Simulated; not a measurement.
# LaRh3B (Pm-3m): probes of nuclei, edges and cores

Aim: for LaRh3B (Pm-3m) in the cell below, make these runs: field gradients and densities at the nuclei; the cell as listed in the source.

Method: DFT r²SCAN, scalar-relativistic, plane waves, PAW.

## (1) The starting structure

The structure is cubic, space group Pm-3m (No. 221). Conventional cell: a = 4.257 Å, b = 4.257 Å, c = 4.257 Å, α = 90.00°, β = 90.00°, γ = 90.00°. La (site symmetry m-3m) is surrounded by 12 Rh at 3.01 Å. B (site symmetry m-3m) has 6 Rh at 2.13 Å as nearest neighbours. Around Rh (site symmetry 4/mmm) lie 2 B at 2.13 Å.

Structure file:

```xyz
5
Lattice="4.2575 0.0000 0.0000 0.0000 4.2575 0.0000 0.0000 0.0000 4.2575" Properties=species:S:1:pos:R:3 pbc="T T T"
La    0.0000    0.0000    0.0000
B     2.1287    2.1287    2.1287
Rh    0.0000    2.1287    2.1287
Rh    2.1287    0.0000    2.1287
Rh    2.1287    2.1287    0.0000
```

This cell comes from an earlier session at r²SCAN: 15.434 Å³/atom at 0.00 GPa, on a 10×10×10 mesh.

## (2) Field gradients and densities at the nuclei

Contents of input.yaml:

```yaml
crystal:
  lattice:
    - [4.2574847479, 0.0, 0.0]
    - [0.0, 4.2574847479, 0.0]
    - [0.0, 0.0, 4.2574847479]
  atoms:
    - { symbol: La, position: [0.0, 0.0, 0.0] }
    - { symbol: B, position: [0.5, 0.5, 0.5] }
    - { symbol: Rh, position: [0.0, 0.5, 0.5] }
    - { symbol: Rh, position: [0.5, 0.0, 0.5] }
    - { symbol: Rh, position: [0.5, 0.5, 0.0] }
basis:
  ecutwfc: 500
  ecutrho_ratio: 4
kpoints:
  mp_grid: { grid: [10, 10, 10] }
hamiltonian:
  xc: r2scan
scf:
  occupations: { method: gaussian, width: 0.05 }
output:
  forces: true
  stress: true
  eigenvalues: true
  efg:
    contact_densities: true
    quadrupole_moments_barn: { La: 0.206, B: 0.04059 }
```

Started as:

```sh
> dft run input.yaml --threads 2 --pin off --max-ram 5120MiB --backend cpu --events-out ev --progress --plain --runs-dir out
```

Standard output, shortened:

```text
Warning: RAYON_NUM_THREADS=2 ignored (pool sized by the plan → 2); use --threads N
Rh, La: output.efg is read without spin–orbit coupling, which moves field gradients at and beside such atoms by some per cent and up to a factor of two; PAW files take it under magnetization.noncollinear and magnetization.spin_orbit
[...]
Pseudopotentials: kind: paw
Pseudopotential: La, paw, valence charge 11, recommended cutoff 500 eV (meta_gga), La.paw
Pseudopotential: B, paw, valence charge 3, recommended cutoff 500 eV (meta_gga), B.paw
Pseudopotential: Rh, paw, valence charge 17, recommended cutoff 500 eV (meta_gga), Rh.paw
Functional definition: r2SCAN
[...]
Crystal: 5 atoms, lattice volume = 77.172 Å³
Basis set: ecut = 500 eV, 1935 PW (Γ), exchange–correlation on 128×128×128 points (64 copies of the dense FFT grid, shifted against one another)
Bands: 39, of which v1, the nominal top of the filled ones, is band 33 counted from 1 (32 counted from 0)
Symmetry: 48 space group operations
Space group: Pm-3m (ITA 221), of the structure as read, at distance tolerance 4.3e-5 Å
k-points: 56 of 1000
[...]
SCF iter   1: F=—  HF=-25670.609045 eV  |F-HF|=—  |Δ(HF+E_count)|=         —  Δρ=1.30e-2  dr2=1.83e-1  dr2_τ=1.13e-1  ethr=1.77e-3  ⟨swp⟩=5.1  Hψ=7794  notcnv=0
[...]
SCF iter   8: F=-25670.706735 eV  HF=-25670.706735 eV  |F-HF|=2.19e-8  |Δ(HF+E_count)|=   4.47e-7  Δρ=5.30e-6  dr2=1.88e-8  dr2_τ=8.82e-10  ethr=1.54e-10  ⟨swp⟩=10.7  Hψ=10530  notcnv=0
[...]
SCF converged after 8 iterations
Free energy (F): -25670.706735 eV
[...]
E sigma→0 (E₀):  -25670.704392 eV
Entropy (-TS):   -0.004686 eV (-0.937 meV/atom)
Fermi energy:    17.654544 eV
[...]
--- Forces (eV/Å), atoms counted from 1 ---
  atom   1  La    -0.00000000     0.00000000     0.00000000
  atom   2  B      0.00000000     0.00000000     0.00000000
  atom   3  Rh     0.00000000     0.00000000    -0.00000000
  atom   4  Rh     0.00000000    -0.00000000     0.00000000
  atom   5  Rh     0.00000000     0.00000000    -0.00000000
[...]
--- Stress (GPa, compression-positive) ---
       -0.000299      -0.000000      -0.000000
        0.000000      -0.000299       0.000000
        0.000000       0.000000      -0.000299
  P = ⅓ Tr σ = -0.0003 GPa (-0.003 kbar)
--- PAW observables at the nuclei: V_zz in 10²¹ V/m², potentials from the cell's mean, atoms counted from 1 ---
  atom   1  La V_zz =    -0.000000   η = 0.0000   by run symmetry: forbidden   C_q = -0.0000 MHz
            electrostatic potential = -9883.310089 V   contact ρ = 2245836.613973 e/Å³
  atom   2  B  V_zz =    +0.000000   η = 0.0000   by run symmetry: forbidden   C_q = +0.0000 MHz
            electrostatic potential = -335.628213 V   contact ρ = 486.406063 e/Å³
  atom   3  Rh V_zz =    -5.197820   η = 0.0000   by run symmetry: allowed
            electrostatic potential = -7025.941002 V   contact ρ = 789333.646106 e/Å³
[...]
            electrostatic potential = -7025.941002 V   contact ρ = 789333.646106 e/Å³
[...]
            electrostatic potential = -7025.941002 V   contact ρ = 789333.646106 e/Å³
--- Band table (eV; the first three rows and the last of 56) ---
[...]
```

Run time: 4.8 s. Hardware: 2 threads of AMD EPYC 9R45 (Zen 5), shared host; peak memory 0.73 GiB.

Read off: volume 15.434 Å³/atom, pressure 0.00 GPa, metallic.

| site | Vzz (10²¹ V/m²) | η | isotope | CQ (MHz) |
| --- | --- | --- | --- | --- |
| La1 | 0.000 | 0.00 | 139La | 0.00 |
| B2 | 0.000 | 0.00 | 11B | 0.00 |
| Rh3 | -5.198 | 0.00 | - | - |
| Rh4 | -5.198 | 0.00 | - | - |
| Rh5 | -5.198 | 0.00 | - | - |

## (3) The cell as listed in the source

input.yaml: that of step 2 with these lines changed.

```diff
@@ -2,5 +2,5 @@
   lattice:
-    - [4.2574847479, 0.0, 0.0]
-    - [0.0, 4.2574847479, 0.0]
-    - [0.0, 0.0, 4.2574847479]
+    - [4.242, 0.0, 0.0]
+    - [0.0, 4.242, 0.0]
+    - [0.0, 0.0, 4.242]
   atoms:
@@ -24,2 +24,4 @@
   eigenvalues: true
+  populations: true
+  hubbard: { sites: [{ species: La, l: f }] }
   efg:
```

Started as:

```sh
> dft run input.yaml --threads 2 --pin off --max-ram 5120MiB --backend cpu --events-out ev --progress --plain --runs-dir out
```

Standard output:

```text
Warning: RAYON_NUM_THREADS=2 ignored (pool sized by the plan → 2); use --threads N
La: projections on atomic orbitals take those of the free atom [Kr 4d10] 4f0 5s2 5p6 5d1 6s2, of charge +0.00 (hamiltonian.pseudopotentials.projection_atoms); the dataset's partial waves leave at most 1.9e-5 of an orbital's norm unspanned inside its sphere
Rh, La: output.efg is read without spin–orbit coupling, which moves field gradients at and beside such atoms by some per cent and up to a factor of two; PAW files take it under magnetization.noncollinear and magnetization.spin_orbit
Engine: dft, x86_64-unknown-linux-gnu
[... 5 set-up lines as earlier in the session ...]
  parameter k0 = 0.174
  parameter k1 = 0.065
  parameter a1 = 4.9479
  exchange = r2scan_x(k0 = k0, k1 = k1, a1 = a1)
  correlation = r2scan_c
Crystal: 5 atoms, lattice volume = 76.333 Å³
Basis set: ecut = 500 eV, 1935 PW (Γ), exchange–correlation on 128×128×128 points (64 copies of the dense FFT grid, shifted against one another)
Bands: 39, of which v1, the nominal top of the filled ones, is band 33 counted from 1 (32 counted from 0)
[... 1 set-up line as earlier in the session ...]
Space group: Pm-3m (ITA 221), of the structure as read, at distance tolerance 4.2e-5 Å
k-points: 56 of 1000
Non-local potential: La, projectors of the file, l = 0: 3, l = 1: 2, l = 2: 2, l = 3: 3
Non-local potential: B, projectors of the file, l = 0: 2, l = 1: 2, l = 2: 1
Non-local potential: Rh, projectors of the file, l = 0: 3, l = 1: 2, l = 2: 2, l = 3: 1
PAW form: soft (Blöchl's): semilocal exchange-correlation on the pseudo side does not see the compensation charge
PAW frozen core: La, regenerated for the run's functional (the file was generated under x = pbe(κ = 0.804, μ = 0.2195149727645171), c = pbe(β = 0.06672455060314922))
PAW frozen core: B, regenerated for the run's functional (the file was generated under x = pbe(κ = 0.804, μ = 0.2195149727645171), c = pbe(β = 0.06672455060314922))
PAW frozen core: Rh, regenerated for the run's functional (the file was generated under x = pbe(κ = 0.804, μ = 0.2195149727645171), c = pbe(β = 0.06672455060314922))
PAW one-centre angular grid: La, 974 points (default); XC on 160 Gauss nodes
PAW one-centre angular grid: B, 302 points (default); XC on 160 Gauss nodes
PAW one-centre angular grid: Rh, 590 points (default); XC on 160 Gauss nodes
Initial density: superposition of atomic densities (neutral atoms: chi_scale 0, normalization atom), corrected by the library's trained network
Initial wavefunctions: pseudopotential atomic-orbital guess
Functional: x = r2scan, c = r2scan; τ floored in thin density (d = 2e-4 eV/Å³)
SCF iter   1: F=—  HF=-25670.599729 eV  |F-HF|=—  |Δ(HF+E_count)|=         —  Δρ=1.30e-2  dr2=1.78e-1  dr2_τ=1.17e-1  ethr=1.77e-3  ⟨swp⟩=5.1  Hψ=7859  notcnv=0
preconditioner: auto → Kerker (q_TF=auto, 2.656 Å⁻¹)  [metal: Δε(μ)=0.016 eV  Ē_g=7.885 eV  σ=0.050 eV  W_gap=0.17  n_scr=26 (ndim 8)  ℏωp=26.5 eV  f_vac=0.000  D(μ)=3.81/eV (n_scr^D=32)]
SCF iter   2: F=—  HF=-25670.706573 eV  |F-HF|=—  |Δ(HF+E_count)|=   1.07e-1  Δρ=6.94e-3  dr2=4.21e-2  dr2_τ=3.46e-3  ethr=2.73e-4  ⟨swp⟩=3.0  Hψ=4172  notcnv=0  defer=91
SCF iter   3: F=—  HF=-25670.701584 eV  |F-HF|=—  |Δ(HF+E_count)|=   4.99e-3  Δρ=2.12e-3  dr2=3.34e-3  dr2_τ=2.94e-4  ethr=6.47e-5  ⟨swp⟩=3.1  Hψ=4131  notcnv=0  defer=91
SCF iter   4: F=—  HF=-25670.701627 eV  |F-HF|=—  |Δ(HF+E_count)|=   4.36e-5  Δρ=7.50e-4  dr2=9.71e-4  dr2_τ=2.15e-5  ethr=5.15e-6  ⟨swp⟩=2.3  Hψ=3991  notcnv=0  defer=91
SCF iter   5: F=—  HF=-25670.701593 eV  |F-HF|=—  |Δ(HF+E_count)|=   3.40e-5  Δρ=4.14e-4  dr2=1.39e-4  dr2_τ=1.22e-5  ethr=1.49e-6  ⟨swp⟩=2.0  Hψ=3074  notcnv=0  defer=91
SCF iter   6: F=—  HF=-25670.701587 eV  |F-HF|=—  |Δ(HF+E_count)|=   6.44e-6  Δρ=8.08e-5  dr2=6.82e-6  dr2_τ=3.59e-7  ethr=2.13e-7  ⟨swp⟩=2.0  Hψ=2977  notcnv=0  defer=91
SCF iter   7: F=—  HF=-25670.701593 eV  |F-HF|=—  |Δ(HF+E_count)|=   6.47e-6  Δρ=2.35e-5  dr2=5.05e-7  dr2_τ=6.08e-9  ethr=1.05e-8  ⟨swp⟩=2.1  Hψ=3439  notcnv=0  defer=89
SCF iter   8: F=-25670.701594 eV  HF=-25670.701594 eV  |F-HF|=2.03e-8  |Δ(HF+E_count)|=   4.72e-7  Δρ=4.85e-6  dr2=1.65e-8  dr2_τ=5.22e-10  ethr=1.54e-10  ⟨swp⟩=11.0  Hψ=10887  notcnv=0
SCF 1 converged in 8 iterations: F = -25670.701594 eV  dr2 = 1.65e-8
SCF converged after 8 iterations
Free energy (F): -25670.701594 eV
Harris-Foulkes:  -25670.701594 eV  (|F-HF|=2.03e-8)
Internal energy: -25670.696993 eV  (E = F + TS)
E sigma→0 (E₀):  -25670.699293 eV
Entropy (-TS):   -0.004601 eV (-0.920 meV/atom)
Fermi energy:    17.893993 eV
--- Per-component energies (eV) ---
  E_band       = -429.574558
  E_kinetic    = 1970.462290
  E_local      = -6196.893755  (includes V_loc(G=0)·N_el)
  E_nonlocal   = 1177.914508
  E_hartree    = 2294.722771
  E_xc         = -816.554354
  E_vxc        = -1148.639600  (∫ρ·V_xc dr)
  E_paw        = -16334.700856  (= ΣΔE_a)
  E_vpaw       = -896.564548  (= ΣTr[D̂ρ^β])
  E_aug_tail   = 0.002047  (compensation charges beyond the density's cutoff)
  E_vtau       = 74.698317  (kinetic-family band-sum trace: ∫τ·v_τ [+ j·A + Jᵃ·Aᵃ] dr)
  E_ewald      = -7764.589837
  E_core_change = -1.059808  (= ΣΔE_core)
  E_smearing   = -0.004601  (= −TS)
  E_closure    = 0.000000  (closes the sum)
  Σ components = -25670.701594   (vs F -25670.701594, Δ=0.00e0)
--- Forces (eV/Å), atoms counted from 1 ---
  atom   1  La    -0.00000000     0.00000000     0.00000000
  atom   2  B      0.00000000     0.00000000    -0.00000000
  atom   3  Rh     0.00000000     0.00000000    -0.00000000
  atom   4  Rh     0.00000000    -0.00000000     0.00000000
  atom   5  Rh    -0.00000000    -0.00000000     0.00000000
  max |Σ_I F_I| component: 1.05e-28 eV/Å
--- Stress (GPa, compression-positive) ---
        1.986960      -0.000000       0.000000
       -0.000000       1.986960      -0.000000
        0.000000       0.000000       1.986960
  P = ⅓ Tr σ = 1.9870 GPa (19.870 kbar)
--- PAW observables at the nuclei: V_zz in 10²¹ V/m², potentials from the cell's mean, atoms counted from 1 ---
  atom   1  La V_zz =    -0.000000   η = 0.0000   by run symmetry: forbidden   C_q = -0.0000 MHz
            electrostatic potential = -9883.639103 V   contact ρ = 2245837.380357 e/Å³
  atom   2  B  V_zz =    +0.000000   η = 0.0000   by run symmetry: forbidden   C_q = +0.0000 MHz
            electrostatic potential = -335.934115 V   contact ρ = 486.427062 e/Å³
  atom   3  Rh V_zz =    -5.498348   η = 0.0000   by run symmetry: allowed
            electrostatic potential = -7026.202262 V   contact ρ = 789334.435194 e/Å³
  atom   4  Rh V_zz =    -5.498348   η = 0.0000   by run symmetry: allowed
            electrostatic potential = -7026.202262 V   contact ρ = 789334.435194 e/Å³
  atom   5  Rh V_zz =    -5.498348   η = 0.0000   by run symmetry: allowed
            electrostatic potential = -7026.202262 V   contact ρ = 789334.435194 e/Å³
--- Band table (eV; the first three rows and the last of 56) ---
  k-point 0: bands = ["-62.3689", "-62.3373", "-62.3373", "-29.7752", "-29.7752", "-29.7752", "-29.3499", "-29.3499", "-29.3499", "-29.3433", "-29.3433", "-29.3433", "-14.5624", "2.0633", "2.0633", "2.0633", "7.5568", "13.3938", "13.3938", "13.5143", "13.5143", "13.5143", "13.5310", "15.9512", "15.9512", "15.9512", "16.5521", "16.5521", "17.3203", "17.3203", "17.3203", "18.0385", "18.1536", "18.1536", "18.1536", "21.5463", "21.5463", "21.5463", "21.8008"]
  k-point 1: bands = ["-62.3682", "-62.3380", "-62.3373", "-29.7742", "-29.7742", "-29.7733", "-29.3522", "-29.3503", "-29.3503", "-29.3439", "-29.3439", "-29.3434", "-14.5590", "2.0133", "2.0580", "2.0580", "7.6402", "13.4760", "13.4893", "13.5505", "13.5602", "13.5602", "13.6514", "15.8937", "15.9547", "15.9925", "15.9925", "16.5515", "16.9661", "16.9661", "17.5328", "17.9625", "18.1538", "18.5250", "18.5250", "21.5333", "21.5499", "21.5499", "21.8121"]
  k-point 2: bands = ["-62.3662", "-62.3400", "-62.3373", "-29.7717", "-29.7717", "-29.7682", "-29.3583", "-29.3516", "-29.3516", "-29.3451", "-29.3451", "-29.3439", "-14.5503", "1.8863", "2.0441", "2.0441", "7.8737", "13.6535", "13.6895", "13.6895", "13.7123", "13.7190", "14.0021", "14.9698", "15.7354", "16.0781", "16.0781", "16.4641", "16.4641", "16.5439", "17.5261", "17.7425", "18.1544", "19.0842", "19.0842", "21.4929", "21.5642", "21.5642", "21.7226"]
  k-point 55: bands = ["-62.3478", "-62.3478", "-62.3478", "-29.9235", "-29.6676", "-29.6676", "-29.4357", "-29.4357", "-29.4357", "-29.2818", "-29.2818", "-29.2818", "-14.5107", "1.8346", "1.8346", "1.8346", "11.3962", "11.3962", "11.3962", "11.4957", "14.6323", "14.8151", "14.8151", "14.8151", "15.4308", "15.4308", "15.4308", "16.4173", "16.4173", "17.9421", "17.9421", "17.9421", "20.0932", "20.0932", "20.0932", "20.8488", "20.8488", "20.8488", "21.7707"]
--- Löwdin populations: 5 sites ---
  site symbol       q [e]
     0     La     10.9473
     1      B      3.6554
     2     Rh     16.7394
     3     Rh     16.7394
     4     Rh     16.7394
  spilling = 0.002758 (of n_electrons = 65.000000)
--- Occupation matrices: 1 shell (Löwdin-built; ε = 2.00e-2, provisional) ---
  La0 f_4F: site group Oh (m-3m)
  La0 f_4F -      Tr n = 0.1433  λ = 0.014 0.019 0.019 0.019 0.023 0.023 0.023  [7× z3 0.14 (T1u 0.43) T1u(0.43)]
  Tr n, λ and their labels are of the run-group-symmetrised matrices; stabiliser: 96 of 96 elements of G0×{1,Θ} (closed), max defect 1.2e-16 at τ = 4.2e-3
```

Wall time 5.2 s (2 threads of AMD EPYC 9R45 (Zen 5), shared host); peak memory 0.74 GiB.

This gives: volume 15.267 Å³/atom, pressure 1.99 GPa, metallic.

```
site  Vzz (10²¹ V/m²)     η  isotope  CQ (MHz)
 La1            0.000  0.00    139La      0.00
  B2            0.000  0.00      11B      0.00
 Rh3           -5.498  0.00        -         -
 Rh4           -5.498  0.00        -         -
 Rh5           -5.498  0.00        -         -
```

## (4) Outcome

| quantity | value |
| --- | --- |
| largest field gradient | -5.20 × 10²¹ V/m² at Rh3 |
| largest field gradient (listed cell) | -5.50 × 10²¹ V/m² at Rh3 |
| pressure at the listed cell | 2.0 GPa |

In words: At the listed cell this level shows 2.0 GPa: it wants a larger volume, 15.43 against 15.27 Å³/atom.
